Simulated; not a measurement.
**C₃H₉FSi: one molecule under many settings**

Aim: run C₃H₉FSi under a spread of inputs, and see what each costs and gives.

Computed with an electronic-structure code, Gaussian basis. Level: the settings change from run to run.

### 1 The relaxed structure

The structure was relaxed beforehand with PBE0-D4 in a triple-zeta def2 set.

14 atoms, charge 0, spin multiplicity 1.

Atoms are counted from 1 here; the program's logs count them from 0.

Bond lengths: C1–C2 1.508 Å, C1–H6 1.092 Å, C1–H7 1.092 Å, C1–H8 1.091 Å, C2–F3 1.398 Å, C2–C4 1.514 Å, C2–H9 1.097 Å, C4–Si5 1.885 Å, C4–H10 1.096 Å, C4–H11 1.095 Å, Si5–H12 1.488 Å, Si5–H13 1.484 Å, Si5–H14 1.488 Å. Angles: C2–C1–H6 110.2°, C2–C1–H7 110.2°, C2–C1–H8 110.7°, H6–C1–H7 108.5°, H6–C1–H8 108.5°, H7–C1–H8 108.7°, C1–C2–F3 108.0°, C1–C2–C4 114.2°, C1–C2–H9 110.2°, F3–C2–C4 108.5°, F3–C2–H9 105.8°, C4–C2–H9 109.7°, C2–C4–Si5 113.9°, C2–C4–H10 109.8°, C2–C4–H11 108.8°, Si5–C4–H10 109.1°, Si5–C4–H11 108.2°, H10–C4–H11 106.7° and more.

### 2 B2GP-PLYP/pcseg-2

Options: charge +1, multiplicity 2.

Input file in.yaml:

```yaml
crystal:
  periodic: [false, false, false]
  atoms:
    - {symbol: C, position_ang: [-1.752711, 0.814021, 0.758206]}
    - {symbol: C, position_ang: [-0.353635, 0.712517, 0.205788]}
    - {symbol: F, position_ang: [0.538280, 1.088902, 1.215051]}
    - {symbol: C, position_ang: [0.024213, -0.671364, -0.278215]}
    - {symbol: Si, position_ang: [1.848628, -0.855854, -0.713813]}
    - {symbol: H, position_ang: [-2.482145, 0.563852, -0.015386]}
    - {symbol: H, position_ang: [-1.880836, 0.120269, 1.592247]}
    - {symbol: H, position_ang: [-1.955143, 1.826995, 1.110433]}
    - {symbol: H, position_ang: [-0.213118, 1.439170, -0.603401]}
    - {symbol: H, position_ang: [-0.240237, -1.415606, 0.481264]}
    - {symbol: H, position_ang: [-0.566459, -0.907856, -1.169548]}
    - {symbol: H, position_ang: [2.269594, 0.267121, -1.595286]}
    - {symbol: H, position_ang: [2.709593, -0.877728, 0.494147]}
    - {symbol: H, position_ang: [2.040974, -2.133539, -1.452689]}
basis:
  gaussian: {orbitals: pcseg-2}
total_charge: 1
magnetization: {spin_polarized: true, initial_magnetization: 1}
hamiltonian: {xc: {name: B2GP-PLYP}}
output: {forces: true}
```

The run is started by

```bash
$ dft run in.yaml --threads 4 --pin off --events-out ev --progress --plain --max-ram 10444MiB
```

Log, cut to the lines that bear on the results:

```text
Functional definition: B2GP-PLYP
  name "B2GP-PLYP"
  cite "Karton, Tarnopolsky, Lamère, Schatz & Martin, J. Phys. Chem. A 112, 12868 (2008) doi:10.1021/jp801805p"
  cite "Becke, Phys. Rev. A 38, 3098 (1988) doi:10.1103/PhysRevA.38.3098"
  cite "Lee, Yang & Parr, Phys. Rev. B 37, 785 (1988) doi:10.1103/PhysRevB.37.785"
[...]
1630 factors; integrals over basis functions are off by at most 8.4e-4 eV
[...]
mean field -13824.06914860 eV, -508.0251709205 hartree, gradient 2.9e-6 eV, S^2 0.758111; 6 other end points of the search recorded, 0 dependent functions left out
9 core orbitals not correlated: weight in the atoms' cores, before any rotation towards them, 1.000 or more for the frozen orbitals, at most 0.000 for the correlated occupied ones
reference -13824.06929514 eV, -508.0251763056 hartree; 16, 15 occupied and 255, 256 virtual orbitals, 1630 factors
second order -26.90590521 eV of doubles, -0.00000000 eV of singles
[...]
Total energy: -13833.75542101 eV, -508.3811348659 hartree
Atom 0 at    -1.752711     0.814021     0.758206 Å, force    -2.086025    -1.582323     0.262252 eV/Å
Atom 1 at    -0.353635     0.712517     0.205788 Å, force     4.012074     1.619739    -0.478193 eV/Å
Atom 2 at     0.538280     1.088902     1.215051 Å, force    -0.676973    -0.223322    -0.441578 eV/Å
Atom 3 at     0.024213    -0.671364    -0.278215 Å, force    -5.254161     0.181828     0.928022 eV/Å
Atom 4 at     1.848628    -0.855854    -0.713813 Å, force     4.088142     0.016525    -0.645324 eV/Å
Atom 5 at    -2.482145     0.563852    -0.015386 Å, force     0.140561     0.072991     0.163582 eV/Å
Atom 6 at    -1.880836     0.120269     1.592247 Å, force     0.044103     0.163962    -0.171786 eV/Å
Atom 7 at    -1.955143     1.826995     1.110433 Å, force     0.659515     0.138566    -0.224560 eV/Å
Atom 8 at    -0.213118     1.439170    -0.603401 Å, force    -0.227515    -0.009911     0.256315 eV/Å
Atom 9 at    -0.240237    -1.415606     0.481264 Å, force     0.967739    -0.424532    -0.019577 eV/Å
Atom 10 at    -0.566459    -0.907856    -1.169548 Å, force     0.411437    -0.065351    -0.101210 eV/Å
Atom 11 at     2.269594     0.267121    -1.595286 Å, force    -0.626033    -0.045601     0.249448 eV/Å
Atom 12 at     2.709593    -0.877728     0.494147 Å, force    -0.654955     0.100057     0.054122 eV/Å
Atom 13 at     2.040974    -2.133539    -1.452689 Å, force    -0.797909     0.057373     0.168489 eV/Å
Dipole moment:    -0.388216    -0.406165    -0.466478 e Å
```

Wall time 46 s (4 threads of Intel Xeon at 2.80GHz, shared host); peak memory 1.4 GiB.

Largest force 5.339 eV/Å, ⟨S²⟩ 0.758.

### 3 revPBE/aug-cc-pVDZ

This run has charge -1, multiplicity 2, restricted open-shell orbitals, atoms shaken by 0.15 Å, density fitting with cc-pVTZ-jkfit, finite nuclei, D3(BJ) dispersion.

Input file in.yaml:

```yaml
crystal:
  periodic: [false, false, false]
  atoms:
    - {symbol: C, position_ang: [-1.744773, 0.795989, 0.636153]}
    - {symbol: C, position_ang: [-0.420221, 0.826865, 0.131340]}
    - {symbol: F, position_ang: [0.374682, 1.181573, 1.305736]}
    - {symbol: C, position_ang: [0.125381, -0.648455, -0.406417]}
    - {symbol: Si, position_ang: [1.863179, -0.951575, -0.847189]}
    - {symbol: H, position_ang: [-2.484491, 0.498676, -0.128772]}
    - {symbol: H, position_ang: [-1.933372, 0.148649, 1.565394]}
    - {symbol: H, position_ang: [-2.132790, 1.982798, 0.872731]}
    - {symbol: H, position_ang: [-0.337887, 1.554709, -0.718620]}
    - {symbol: H, position_ang: [-0.570801, -1.583294, 0.416678]}
    - {symbol: H, position_ang: [-0.682678, -0.635155, -1.196830]}
    - {symbol: H, position_ang: [2.111762, 0.214531, -1.530989]}
    - {symbol: H, position_ang: [2.827161, -0.997947, 0.686695]}
    - {symbol: H, position_ang: [2.107093, -1.780175, -1.417815]}
basis:
  gaussian: {orbitals: aug-cc-pVDZ, fitting: {mean_field: cc-pVTZ-jkfit}, nuclear_model: gaussian}
total_charge: -1
magnetization: {spin_polarized: false, initial_magnetization: 1}
hamiltonian: {xc: {name: revPBE}, dispersion: d3bj}
```

The command is unchanged.

Log, cut to the lines that bear on the results:

```text
Functional definition: revPBE
  name "revPBE"
  cite "Zhang & Yang, Phys. Rev. Lett. 80, 890 (1998) doi:10.1103/PhysRevLett.80.890"
  cite "Perdew, Burke & Ernzerhof, Phys. Rev. Lett. 77, 3865 (1996) doi:10.1103/PhysRevLett.77.3865"
[...]
707 factors; integrals over basis functions are off by at most 2.5e-1 eV
[...]
mean field -13842.63327861 eV, -508.7073901149 hartree, gradient 4.8e-6 eV, S^2 0.750000; 12 other end points of the search recorded, 0 dependent functions left out
reference -13842.63340221 eV, -508.7073946573 hartree; 26, 25 occupied and 174, 175 virtual orbitals, 707 factors
Total energy: -13843.38640317 eV, -508.7350669323 hartree
```

Wall time 27 s (4 threads of Intel Xeon at 2.80GHz, shared host).

### 4 B3LYP5/def2-TZVPP

This run has charge -1, multiplicity 2, restricted open-shell orbitals, relativity set to none, high accuracy.

Input file in.yaml:

```yaml
crystal:
  periodic: [false, false, false]
  atoms:
    - {symbol: C, position_ang: [-1.752711, 0.814021, 0.758206]}
    - {symbol: C, position_ang: [-0.353635, 0.712517, 0.205788]}
    - {symbol: F, position_ang: [0.538280, 1.088902, 1.215051]}
    - {symbol: C, position_ang: [0.024213, -0.671364, -0.278215]}
    - {symbol: Si, position_ang: [1.848628, -0.855854, -0.713813]}
    - {symbol: H, position_ang: [-2.482145, 0.563852, -0.015386]}
    - {symbol: H, position_ang: [-1.880836, 0.120269, 1.592247]}
    - {symbol: H, position_ang: [-1.955143, 1.826995, 1.110433]}
    - {symbol: H, position_ang: [-0.213118, 1.439170, -0.603401]}
    - {symbol: H, position_ang: [-0.240237, -1.415606, 0.481264]}
    - {symbol: H, position_ang: [-0.566459, -0.907856, -1.169548]}
    - {symbol: H, position_ang: [2.269594, 0.267121, -1.595286]}
    - {symbol: H, position_ang: [2.709593, -0.877728, 0.494147]}
    - {symbol: H, position_ang: [2.040974, -2.133539, -1.452689]}
basis:
  gaussian: {orbitals: def2-TZVPP}
total_charge: -1
magnetization: {spin_polarized: false, initial_magnetization: 1}
hamiltonian: {xc: {name: B3LYP5}, pseudopotentials: {relativity: none}}
accuracy: high
output: {forces: true}
```

Same command.

Log, cut to the lines that bear on the results:

```text
Functional definition: B3LYP5
  name "B3LYP5"
  cite "Stephens, Devlin, Chabalowski & Frisch, J. Phys. Chem. 98, 11623 (1994) doi:10.1021/j100096a001"
  cite "Becke, Phys. Rev. A 38, 3098 (1988) doi:10.1103/PhysRevA.38.3098"
  cite "Lee, Yang & Parr, Phys. Rev. B 37, 785 (1988) doi:10.1103/PhysRevB.37.785"
  cite "Vosko, Wilk & Nusair, Can. J. Phys. 58, 1200 (1980) doi:10.1139/p80-159"
[...]
5255 factors; integrals over basis functions are off by at most 4.8e-8 eV
[...]
mean field -13848.97070422 eV, -508.9402862106 hartree, gradient 4.9e-8 eV, S^2 0.750000; 10 other end points of the search recorded, 0 dependent functions left out
[...]
reference -13848.97075209 eV, -508.9402879700 hartree; 26, 25 occupied and 266, 267 virtual orbitals, 5255 factors
Total energy: -13848.97075209 eV, -508.9402879700 hartree
[...]
Atom 4 at     1.848628    -0.855854    -0.713813 Å, force     0.741978    -0.027486    -0.357907 eV/Å
Atom 5 at    -2.482145     0.563852    -0.015386 Å, force    -0.110066    -0.079067    -0.217397 eV/Å
Atom 6 at    -1.880836     0.120269     1.592247 Å, force    -0.078825    -0.023398    -0.020323 eV/Å
Atom 7 at    -1.955143     1.826995     1.110433 Å, force    -0.048742     0.336406     0.084351 eV/Å
Atom 8 at    -0.213118     1.439170    -0.603401 Å, force    -0.071630    -0.027690    -0.046247 eV/Å
Atom 9 at    -0.240237    -1.415606     0.481264 Å, force    -0.025954    -0.116610     0.008815 eV/Å
Atom 10 at    -0.566459    -0.907856    -1.169548 Å, force    -0.206102    -0.042990    -0.317092 eV/Å
Atom 11 at     2.269594     0.267121    -1.595286 Å, force    -0.016941     0.044441    -0.041314 eV/Å
Atom 12 at     2.709593    -0.877728     0.494147 Å, force    -0.096828    -0.024817     0.146156 eV/Å
Atom 13 at     2.040974    -2.133539    -1.452689 Å, force    -0.099502    -0.112251    -0.043364 eV/Å
Dipole moment:    -0.393454     0.289074     0.352738 e Å
```

It took 68 s on 4 threads of Intel Xeon at 2.80GHz, shared host; peak memory 3 GiB.

Largest force 0.892 eV/Å.

### 5 CAM-B3LYP/6-31++G**

Options: finite nuclei, the search for lower states set to off.

in.yaml, as its differences from that of step 4:

```diff
@@ -18,7 +18,5 @@
 basis:
-  gaussian: {orbitals: def2-TZVPP}
-total_charge: -1
-magnetization: {spin_polarized: false, initial_magnetization: 1}
-hamiltonian: {xc: {name: B3LYP5}, pseudopotentials: {relativity: none}}
-accuracy: high
+  gaussian: {orbitals: "6-31++G**", nuclear_model: gaussian}
+hamiltonian: {xc: {name: CAM-B3LYP}}
+scf: {lower_state_search: off}
 output: {forces: true}
```

Launched as before.

Log, cut to the lines that bear on the results:

```text
Functional definition: CAM-B3LYP
  name "CAM-B3LYP"
  cite "Yanai, Tew & Handy, Chem. Phys. Lett. 393, 51 (2004) doi:10.1016/j.cplett.2004.06.011"
  cite "Iikura, Tsuneda, Yanai & Hirao, J. Chem. Phys. 115, 3540 (2001) doi:10.1063/1.1383587"
  cite "Becke, Phys. Rev. A 38, 3098 (1988) doi:10.1103/PhysRevA.38.3098"
  cite "Lee, Yang & Parr, Phys. Rev. B 37, 785 (1988) doi:10.1103/PhysRevB.37.785"
  cite "Vosko, Wilk & Nusair, Can. J. Phys. 58, 1200 (1980) doi:10.1139/p80-159"
[...]
  # Exact exchange under (alpha + beta erf(omega r))/r, Becke's under what is left of 1/r.
[...]
1362 factors; integrals over basis functions are off by at most 1.0e-3 eV
458 factors; integrals over basis functions are off by at most 3.0e-5 eV
[...]
mean field -13850.02448062 eV, -508.9790117788 hartree, gradient 3.5e-6 eV, S^2 0.000000; 0 other end points of the search recorded, 0 dependent functions left out
[...]
Atom 6 at    -1.880836     0.120269     1.592247 Å, force    -0.013528    -0.021440     0.041369 eV/Å
Atom 7 at    -1.955143     1.826995     1.110433 Å, force    -0.017014     0.042233     0.024689 eV/Å
Atom 8 at    -0.213118     1.439170    -0.603401 Å, force     0.018943     0.029965     0.015603 eV/Å
Atom 9 at    -0.240237    -1.415606     0.481264 Å, force    -0.018835    -0.022249     0.027699 eV/Å
Atom 10 at    -0.566459    -0.907856    -1.169548 Å, force    -0.037751    -0.002475    -0.024328 eV/Å
Atom 11 at     2.269594     0.267121    -1.595286 Å, force    -0.018058    -0.049570     0.032653 eV/Å
Atom 12 at     2.709593    -0.877728     0.494147 Å, force    -0.040566    -0.000995    -0.059128 eV/Å
Atom 13 at     2.040974    -2.133539    -1.452689 Å, force    -0.011258     0.051565     0.025334 eV/Å
Dipole moment:    -0.396779    -0.113995    -0.237300 e Å
Checks for a lower state left out: stability, starts, cluster_reference, orbital_swaps, neighbouring_geometries, increment
```

Run time: 3 s. Hardware: 4 threads of Intel Xeon at 2.80GHz, shared host.

Largest force 0.459 eV/Å, dipole 2.29 D.

(Part 1 of 2 ends here.)
